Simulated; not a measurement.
# Ta3Au: a trial structure relaxed, part 2 of 2

Aim: relax Ta3Au from this start, anti-BiF3 (D0_3) type (Fm-3m, No. 225), and see where it ends.

DFT PBE, scalar-relativistic, plane waves, PAW.

### Step 4. Relaxing cell and atoms (candidate A)


The input, input.yaml:

```yaml
crystal:
  lattice:
    - [0.0, 3.3030191334, 3.3030191334]
    - [3.3030191334, 0.0, 3.3030191334]
    - [3.3030191334, 3.3030191334, 0.0]
  atoms:
    - { symbol: Ta, position: [0.5, 0.5, 0.5] }
    - { symbol: Ta, position: [0.25, 0.25, 0.25] }
    - { symbol: Ta, position: [0.75, 0.75, 0.75] }
    - { symbol: Au, position: [0.0, 0.0, 0.0] }
basis:
  ecutwfc: 420
kpoints:
  mp_grid: { grid: [12, 12, 12] }
hamiltonian:
  xc: pbe
scf:
  occupations: { method: gaussian, width: 0.1 }
output:
  forces: true
  stress: true
  eigenvalues: true
relax:
  adjacent_minimum: "off"
  f_tol: 0.01
  max_steps: 80
  cell: { stress_tol: 0.05 }
```

Command:

```sh
> dft run input.yaml --threads 1 --pin off --max-ram 2560MiB --backend cpu --events-out ev --progress --plain --runs-dir out
```

Log:

```text
Warning: RAYON_NUM_THREADS=1 ignored (pool sized by the plan → 1); use --threads N
Engine: dft, aarch64-unknown-linux-gnu
Pseudopotentials: kind: paw
Pseudopotential: Ta, paw, valence charge 13, recommended cutoff 420 eV (normal), Ta.paw
Pseudopotential: Au, paw, valence charge 19, recommended cutoff 420 eV (normal), Au.paw
Functional definition: PBE
  parameter kappa = 0.804
  parameter beta = 0.06672455060314922
  exchange = pbe_x(kappa = kappa, mu = beta*pi^2/3)
  correlation = pbe_c(beta = beta)
Crystal: 4 atoms, lattice volume = 72.071 Å³
Basis set: ecut = 420 eV, 1411 PW (Γ), exchange–correlation on 64×64×64 points (8 copies of the dense FFT grid, shifted against one another)
Bands: 35, of which v1, the nominal top of the filled ones, is band 29 counted from 1 (28 counted from 0)
Symmetry: 48 space group operations
Space group: Fm-3m (ITA 225), of the structure as read, at distance tolerance 4.2e-5 Å
k-points: 72 of 1728
Non-local potential: Ta, projectors of the file, l = 0: 3, l = 1: 2, l = 2: 2, l = 3: 1
Non-local potential: Au, projectors of the file, l = 0: 3, l = 1: 2, l = 2: 2, l = 3: 1
PAW form: soft (Blöchl's): semilocal exchange-correlation on the pseudo side does not see the compensation charge
PAW one-centre angular grid: Ta, 590 points (default); XC on 64 Gauss nodes
PAW one-centre angular grid: Au, 590 points (default); XC on 64 Gauss nodes
Initial density: superposition of atomic densities (neutral atoms: chi_scale 0, normalization atom), corrected by the library's trained network
Initial wavefunctions: pseudopotential atomic-orbital guess
Functional: x = pbe(κ = 0.804, μ = 0.2195149727645171), c = pbe(β = 0.06672455060314922)
SCF iter   1: F=—  HF=-42945.710573 eV  |F-HF|=—  |Δ(HF+E_count)|=         —  Δρ=4.54e-3  dr2=1.41e-2  ethr=1.77e-3  ⟨swp⟩=4.9  Hψ=8585  notcnv=0
preconditioner: auto → Kerker (q_TF=auto, 2.631 Å⁻¹)  [metal: Δε(μ)=0.020 eV  Ē_g=5.600 eV  σ=0.100 eV  W_gap=0.11  n_scr=14 (ndim 8)  ℏωp=22.3 eV  f_vac=0.000  D(μ)=4.21/eV (n_scr^D=50)]
SCF iter   2: F=—  HF=-42945.711304 eV  |F-HF|=—  |Δ(HF+E_count)|=   7.31e-4  Δρ=2.78e-3  dr2=5.46e-3  ethr=2.44e-5  ⟨swp⟩=1.8  Hψ=3484  notcnv=0
SCF iter   3: F=—  HF=-42945.710607 eV  |F-HF|=—  |Δ(HF+E_count)|=   6.97e-4  Δρ=3.01e-4  dr2=9.45e-5  ethr=9.41e-6  ⟨swp⟩=2.0  Hψ=3323  notcnv=0
SCF iter   4: F=—  HF=-42945.710585 eV  |F-HF|=—  |Δ(HF+E_count)|=   2.22e-5  Δρ=1.14e-4  dr2=5.51e-6  ethr=1.63e-7  ⟨swp⟩=2.0  Hψ=3262  notcnv=0
SCF iter   5: F=—  HF=-42945.710585 eV  |F-HF|=—  |Δ(HF+E_count)|=   4.30e-7  Δρ=1.79e-5  dr2=1.85e-7  ethr=9.50e-9  ⟨swp⟩=2.1  Hψ=3353  notcnv=0
SCF iter   6: F=-42945.710585 eV  HF=-42945.710585 eV  |F-HF|=4.22e-10  |Δ(HF+E_count)|=   2.18e-8  Δρ=3.23e-6  dr2=4.21e-9  ethr=1.72e-10  ⟨swp⟩=7.8  Hψ=9758  notcnv=0
SCF 1 converged in 6 iterations: F = -42945.710585 eV  dr2 = 4.21e-9
relax step   1: F+E_penalty+E_count = -42945.71058515 eV  Δ(F+E_penalty+E_count) = +0.000e0 eV  max|allowed force component| = 1.966e-17 eV/Å  Δτ_max = 0.0000 Å  P = -0.370 GPa  Ω = 72.071 Å³  (6 SCF iters, dr2 threshold 1.00e-7 eV, accepted)
Crystal: 4 atoms, lattice volume = 71.455 Å³
Initial density: handed on by an earlier stage of this run
Initial wavefunctions: those handed on with the density
iter 1 solved again at ethr=1.35e-5 eV; its pass at ethr=3.10e-3 eV (dr2=7.85e-3 eV) is discarded
SCF iter   1: F=—  HF=-42945.710705 eV  |F-HF|=—  |Δ(HF+E_count)|=         —  Δρ=2.23e-3  dr2=8.50e-3  ethr=1.35e-5  ⟨swp⟩=2.1  Hψ=11334  notcnv=0
preconditioner: auto → Kerker (q_TF=auto, 2.635 Å⁻¹)  [metal: Δε(μ)=0.016 eV  Ē_g=5.583 eV  σ=0.100 eV  W_gap=0.09  n_scr=14 (ndim 8)  ℏωp=22.4 eV  f_vac=0.000  D(μ)=4.15/eV (n_scr^D=50)]
SCF iter   2: F=—  HF=-42945.709498 eV  |F-HF|=—  |Δ(HF+E_count)|=   1.21e-3  Δρ=1.08e-3  dr2=2.26e-3  ethr=1.35e-5  ⟨swp⟩=1.1  Hψ=2527  notcnv=0
SCF iter   3: F=—  HF=-42945.708991 eV  |F-HF|=—  |Δ(HF+E_count)|=   5.07e-4  Δρ=2.41e-4  dr2=1.00e-4  ethr=3.90e-6  ⟨swp⟩=2.0  Hψ=3240  notcnv=0
SCF iter   4: F=—  HF=-42945.708964 eV  |F-HF|=—  |Δ(HF+E_count)|=   2.74e-5  Δρ=5.20e-5  dr2=1.49e-6  ethr=1.72e-7  ⟨swp⟩=2.0  Hψ=3403  notcnv=0
iter 5 did not close the SCF: its close was put off for the readings that it lacked (scf_convergence_deferred on its scf_iter line)
SCF iter   5: F=-42945.708963 eV  HF=-42945.708963 eV  |F-HF|=8.74e-8  |Δ(HF+E_count)|=   1.82e-7  Δρ=1.08e-5  dr2=1.21e-7  ethr=2.57e-9  ⟨swp⟩=2.0  Hψ=4548  notcnv=0
SCF iter   6: F=-42945.708963 eV  HF=-42945.708963 eV  |F-HF|=1.96e-10  |Δ(HF+E_count)|=   1.69e-8  Δρ=1.27e-6  dr2=9.53e-10  ethr=2.08e-10  ⟨swp⟩=2.4  Hψ=8377  notcnv=0
SCF 2 converged in 6 iterations: F = -42945.708963 eV  dr2 = 9.53e-10
relax step   2: F+E_penalty+E_count = -42945.70896331 eV  Δ(F+E_penalty+E_count) = +1.622e-3 eV  max|allowed force component| = 1.793e-16 eV/Å  Δτ_max = 0.0000 Å  P = +1.339 GPa  Ω = 71.455 Å³  energy of the carried Pulay correction = +2.193e-4 eV  (6 SCF iters, dr2 threshold 3.42e-7 eV, rejected (line search))
Crystal: 4 atoms, lattice volume = 71.937 Å³
iter 1 solved again at ethr=8.13e-6 eV; its pass at ethr=3.10e-3 eV (dr2=4.71e-3 eV) is discarded
SCF iter   1: F=—  HF=-42945.711863 eV  |F-HF|=—  |Δ(HF+E_count)|=         —  Δρ=1.73e-3  dr2=5.20e-3  ethr=8.13e-6  ⟨swp⟩=2.1  Hψ=11276  notcnv=0
preconditioner: auto → Kerker (q_TF=auto, 2.632 Å⁻¹)  [metal: Δε(μ)=0.017 eV  Ē_g=5.597 eV  σ=0.100 eV  W_gap=0.10  n_scr=14 (ndim 8)  ℏωp=22.3 eV  f_vac=0.000  D(μ)=4.18/eV (n_scr^D=50)]
SCF iter   2: F=—  HF=-42945.711118 eV  |F-HF|=—  |Δ(HF+E_count)|=   7.45e-4  Δρ=8.34e-4  dr2=1.37e-3  ethr=8.13e-6  ⟨swp⟩=1.1  Hψ=2531  notcnv=0
SCF iter   3: F=—  HF=-42945.710804 eV  |F-HF|=—  |Δ(HF+E_count)|=   3.14e-4  Δρ=1.88e-4  dr2=6.16e-5  ethr=2.36e-6  ⟨swp⟩=2.0  Hψ=3233  notcnv=0
SCF iter   4: F=—  HF=-42945.710786 eV  |F-HF|=—  |Δ(HF+E_count)|=   1.76e-5  Δρ=4.25e-5  dr2=1.02e-6  ethr=1.06e-7  ⟨swp⟩=2.0  Hψ=3400  notcnv=0
SCF iter   5: F=—  HF=-42945.710790 eV  |F-HF|=—  |Δ(HF+E_count)|=   3.67e-6  Δρ=9.05e-6  dr2=8.73e-8  ethr=1.76e-9  ⟨swp⟩=2.0  Hψ=4546  notcnv=0
SCF iter   6: F=—  HF=-42945.710790 eV  |F-HF|=—  |Δ(HF+E_count)|=   1.24e-8  Δρ=1.12e-6  dr2=8.75e-10  ethr=1.50e-10  ⟨swp⟩=2.0  Hψ=3262  notcnv=0
SCF iter   7: F=—  HF=-42945.710790 eV  |F-HF|=—  |Δ(HF+E_count)|=  1.46e-11  Δρ=3.56e-7  dr2=1.07e-10  ethr=1.00e-12  ⟨swp⟩=5.1  Hψ=10225  notcnv=0
SCF iter   8: F=-42945.710790 eV  HF=-42945.710790 eV  |F-HF|=7.28e-12  |Δ(HF+E_count)|=    0.00e0  Δρ=4.27e-8  dr2=9.49e-13  ethr=1.00e-12  ⟨swp⟩=4.4  Hψ=7982  notcnv=0
SCF 3 converged in 8 iterations: F = -42945.710790 eV  dr2 = 9.49e-13
relax step   3: F+E_penalty+E_count = -42945.71078999 eV  Δ(F+E_penalty+E_count) = -2.048e-4 eV  max|allowed force component| = 1.249e-16 eV/Å  Δτ_max = 0.0000 Å  P = -0.004 GPa  Ω = 71.937 Å³  energy of the carried Pulay correction = +4.764e-5 eV  (8 SCF iters, accepted)
Initial wavefunctions: pseudopotential atomic-orbital guess (no wavefunctions were taken with the density)
iter 1 solved again at ethr=4.21e-8 eV; its pass at ethr=3.10e-3 eV (dr2=2.44e-5 eV) is discarded
SCF iter   1: F=—  HF=-42945.710733 eV  |F-HF|=—  |Δ(HF+E_count)|=         —  Δρ=4.37e-6  dr2=1.93e-9  ethr=4.21e-8  ⟨swp⟩=4.0  Hψ=15688  notcnv=0
eigensolver tolerance schedule: the retry pair's looser diagonalisation over-reported the residual by 12617.87 of it (diagonalisation noise at 0.21 of the residual, at the tolerance the schedule requests for it); recorded, not acted on — ethr = c·dr2/N_el stays at c = 1.0e-1
preconditioner: auto → Kerker (q_TF=auto, 2.632 Å⁻¹)  [metal: Δε(μ)=0.018 eV  Ē_g=5.575 eV  σ=0.100 eV  W_gap=0.10  n_scr=14 (ndim 8)  ℏωp=22.3 eV  f_vac=0.000  D(μ)=4.18/eV (n_scr^D=50)]
SCF iter   2: F=—  HF=-42945.710730 eV  |F-HF|=—  |Δ(HF+E_count)|=   2.65e-6  Δρ=2.48e-6  dr2=6.26e-10  ethr=3.34e-12  ⟨swp⟩=3.2  Hψ=5819  notcnv=0
SCF iter   3: F=—  HF=-42945.710730 eV  |F-HF|=—  |Δ(HF+E_count)|=  4.66e-10  Δρ=3.60e-7  dr2=4.79e-11  ethr=1.08e-12  ⟨swp⟩=2.0  Hψ=4406  notcnv=0
iter 4 did not close the SCF: its close was put off for the readings that it lacked (scf_convergence_deferred on its scf_iter line)
SCF iter   4: F=-42945.710730 eV  HF=-42945.710730 eV  |F-HF|=7.28e-12  |Δ(HF+E_count)|=  1.46e-11  Δρ=1.28e-7  dr2=7.88e-12  ethr=1.00e-12  ⟨swp⟩=1.0  Hψ=2520  notcnv=0
iter 5 did not close the SCF: its close was put off for the readings that it lacked (scf_convergence_deferred on its scf_iter line)
SCF iter   5: F=-42945.710730 eV  HF=-42945.710730 eV  |F-HF|=0.00e0  |Δ(HF+E_count)|=    0.00e0  Δρ=4.24e-8  dr2=1.05e-12  ethr=1.00e-12  ⟨swp⟩=1.0  Hψ=2520  notcnv=0
iter 6 did not close the SCF: its close was put off for the readings that it lacked (scf_convergence_deferred on its scf_iter line)
SCF iter   6: F=-42945.710730 eV  HF=-42945.710730 eV  |F-HF|=1.46e-11  |Δ(HF+E_count)|=  1.46e-11  Δρ=4.15e-9  dr2=1.47e-14  ethr=1.00e-12  ⟨swp⟩=1.0  Hψ=2520  notcnv=0
iter 7 did not close the SCF: its close was put off for the readings that it lacked (scf_convergence_deferred on its scf_iter line)
SCF iter   7: F=-42945.710730 eV  HF=-42945.710730 eV  |F-HF|=7.28e-12  |Δ(HF+E_count)|=    0.00e0  Δρ=1.15e-9  dr2=1.57e-15  ethr=1.00e-12  ⟨swp⟩=1.0  Hψ=2520  notcnv=0
SCF iter   8: F=-42945.710730 eV  HF=-42945.710730 eV  |F-HF|=0.00e0  |Δ(HF+E_count)|=  1.46e-11  Δρ=4.66e-10  dr2=8.14e-17  ethr=1.00e-12  ⟨swp⟩=1.1  Hψ=5336  notcnv=0
SCF 4 converged in 8 iterations: F = -42945.710730 eV  dr2 = 8.14e-17
relax step   4: F+E_penalty+E_count = -42945.71073001 eV  Δ(F+E_penalty+E_count) = +5.997e-5 eV  max|allowed force component| = 9.252e-17 eV/Å  Δτ_max = 0.0000 Å  P = -0.005 GPa  Ω = 71.937 Å³  stress off target by 4.66e-3 GPa  SCF on the basis re-selected at this cell (its energy is not comparable with the rows above)  (8 SCF iters)
basis re-selected at this cell: Δ(F+E_penalty+E_count) = +5.997e-5 eV, ΔP = -0.001 GPa vs the last step (what re-selecting the basis moved, of the pressure what is left beyond the Pulay correction that the steps carried, after the strain that the cell walked since its last selection, with what the two solves' SCF thresholds leave and, on support functions, any second-order correction that the steps lacked; it is no measure of the basis error at this ecutwfc). This SCF's stress stands 4.66e-3 GPa from its target on what of the cell is left free (relax.cell.stress_tol is 5.00e-2 GPa) and its largest allowed force component is 9.25e-17 eV/Å (relax.f_tol is 1.00e-2 eV/Å): within both
SCF converged after 8 iterations
Free energy (F): -42945.710730 eV
Harris-Foulkes:  -42945.710730 eV  (|F-HF|=0.00e0)
Internal energy: -42945.689843 eV  (E = F + TS)
E sigma→0 (E₀):  -42945.700286 eV
Entropy (-TS):   -0.020887 eV (-5.222 meV/atom)
Fermi energy:    19.395946 eV
--- Per-component energies (eV) ---
  E_band       = -550.644846
  E_kinetic    = 1698.870564
  E_local      = -3614.866412  (includes V_loc(G=0)·N_el)
  E_nonlocal   = 114.092440
  E_hartree    = 1417.576154
  E_xc         = -883.715847
  E_vxc        = -887.942123  (∫ρ·V_xc dr)
  E_paw        = -34893.536546  (= ΣΔE_a)
  E_vpaw       = -695.953490  (= ΣTr[D̂ρ^β])
  E_aug_tail   = 0.001866  (compensation charges beyond the density's cutoff)
  E_ewald      = -6784.112063
  E_smearing   = -0.020887  (= −TS)
  E_closure    = -0.000000  (closes the sum)
  Σ components = -42945.710730   (vs F -42945.710730, Δ=0.00e0)
--- Forces (eV/Å), atoms counted from 1 ---
  atom   1  Ta     0.00000000    -0.00000000    -0.00000000
  atom   2  Ta    -0.00000000    -0.00000000    -0.00000000
  atom   3  Ta     0.00000000     0.00000000     0.00000000
  atom   4  Au     0.00000000    -0.00000000    -0.00000000
  max |Σ_I F_I| component: 2.78e-17 eV/Å
--- Stress (GPa, compression-positive) ---
       -0.004659       0.000000       0.000000
        0.000000      -0.004659       0.000000
        0.000000      -0.000000      -0.004659
  P = ⅓ Tr σ = -0.0047 GPa (-0.047 kbar)
--- Band table (eV; the first three rows and the last of 72) ---
  k-point 0: bands = ["-87.1573", "-48.5341", "-48.5060", "-47.6280", "-38.5477", "-38.5477", "-38.5477", "-15.1129", "-15.1129", "-15.1129", "-15.0412", "-15.0412", "-15.0412", "-14.1240", "-14.1240", "-14.1240", "10.4119", "13.3837", "13.3837", "14.0134", "14.0134", "14.0134", "17.0952", "17.0952", "17.0952", "18.2415", "18.2415", "18.9108", "18.9108", "18.9108", "23.0892", "23.4789", "23.4789", "23.5756", "23.5756"]
  k-point 1: bands = ["-87.1573", "-48.5335", "-48.5064", "-47.6283", "-38.5477", "-38.5477", "-38.5476", "-15.1302", "-15.1167", "-15.1167", "-15.0394", "-15.0394", "-15.0211", "-14.1276", "-14.1218", "-14.1218", "10.5195", "13.4263", "13.4263", "13.9749", "14.0100", "14.0100", "16.9508", "17.0461", "17.0461", "18.3252", "18.3252", "18.8792", "18.8792", "18.9130", "22.9199", "23.2095", "23.2095", "23.3801", "23.4357"]
  k-point 2: bands = ["-87.1573", "-48.5316", "-48.5075", "-47.6292", "-38.5477", "-38.5477", "-38.5475", "-15.1520", "-15.1262", "-15.1262", "-15.0356", "-15.0356", "-14.9932", "-14.1359", "-14.1157", "-14.1157", "10.8325", "13.5454", "13.5454", "13.8808", "14.0019", "14.0019", "16.5935", "16.9519", "16.9519", "18.4162", "18.4162", "18.8717", "18.8980", "18.8980", "21.7403", "22.6497", "22.6497", "23.3363", "23.3363"]
  k-point 71: bands = ["-87.1573", "-48.5175", "-48.5175", "-47.6341", "-38.5479", "-38.5474", "-38.5474", "-15.2971", "-15.1378", "-15.1215", "-15.1215", "-14.9182", "-14.9171", "-14.1303", "-14.1303", "-14.0619", "13.4005", "13.4005", "13.4835", "13.6096", "14.0478", "14.3706", "16.0098", "16.0098", "17.3537", "18.2772", "18.2772", "18.2891", "18.3821", "20.0445", "20.0445", "20.6919", "22.2187", "22.4654", "22.6960"]
--- Relaxed structure (3 steps of the walk, 2 accepted, 1 SCFs on fresh bases) ---
  F+E_penalty+E_count = -42945.71073001 eV   max|allowed force component| = 9.252e-17 eV/Å   (the final SCF, on the basis selected at the relaxed cell)
  cell:  # Å, volume = 71.9370 Å³
    - [-3.503068272615718e-35, 3.3009641685722384, 3.3009641685722384]
    - [3.3009641685722384, -1.910764512335846e-35, 3.3009641685722384]
    - [3.3009641685722384, 3.3009641685722384, -9.553822561679231e-36]
  atoms:
    - { symbol: Ta, position: [0.5, 0.5, 0.5] }
    - { symbol: Ta, position: [0.25, 0.25, 0.25] }
    - { symbol: Ta, position: [0.7500000000000001, 0.7500000000000001, 0.7500000000000001] }
    - { symbol: Au, position: [-1.785118228381315e-35, 2.1931994820782664e-35, 2.3013884656165275e-35] }
```

Wall time 42 s (1 thread of Arm Neoverse V1, shared host); peak memory 0.44 GiB.

The steps of the relaxation:

```csv
step,E - E(step 1) (eV/cell),largest force component (eV/Å),pressure (GPa),volume (Å³)
1,0.0000,0.0000,-0.37,72.07
2,0.0016,0.0000,1.34,71.45
3,-0.0002,0.0000,0.00,71.94
4,-0.0001,0.0000,0.00,71.94
```

Step 1 is the start. Step 4 repeats the geometry before it on a plane-wave basis chosen anew for that cell, so its energy need not be comparable with the rows above. Step 2 was tried and not accepted.

Lengths and angles in the start's conventional setting:

|  | before | after | change |
| --- | --- | --- | --- |
| a (Å) | 6.606 | 6.602 | -0.1 % |
| b (Å) | 6.606 | 6.602 | -0.1 % |
| c (Å) | 6.606 | 6.602 | -0.1 % |
| volume (Å³/atom) | 18.02 | 17.98 | -0.2 % |
| shortest distance (Å) | 2.860 | 2.859 | -0.1 % |
| space group (0.01 Å) | Fm-3m | Fm-3m | same |

The run keeps the 48 symmetry operations of the start, so it could not have lowered the symmetry.

### Step 5. What came out

The summary covers parts 1 to 2.

Formation energies count from the elements, computed with the same settings in runs not shown here.

Rows marked E are candidates relaxed earlier by the same steps.

```
candidate                                                 start  space group at the end  atoms  volume (Å³/atom)  energy above the lowest (meV/atom)  gap on the mesh (eV)  formation energy (eV/atom)
       E1  structure reported for this formula (Pm-3n, No. 223)                   Pm-3n      8             17.97                                 0.0                  0.00                      -0.048
       E2                    Cu3Au (L1_2) type (Pm-3m, No. 221)                   Pm-3m      4             17.93                                58.7                  0.00                      +0.011
        A                anti-BiF3 (D0_3) type (Fm-3m, No. 225)                   Fm-3m      4             17.98                               142.1                  0.00                      +0.094
       E3                        Na3As type (P6_3/mmc, No. 194)                P6_3/mmc      8             19.00                               406.4                  0.00                      +0.359
```

What this shows: E1 (Pm-3n) is lowest, 59 meV/atom under E2. The ranking holds among these candidates alone. With -0.05 eV/atom the lowest lies under the elements, which doesn't yet make it stable against other compounds of them. The runs treat Au, Ta without spin-orbit coupling.
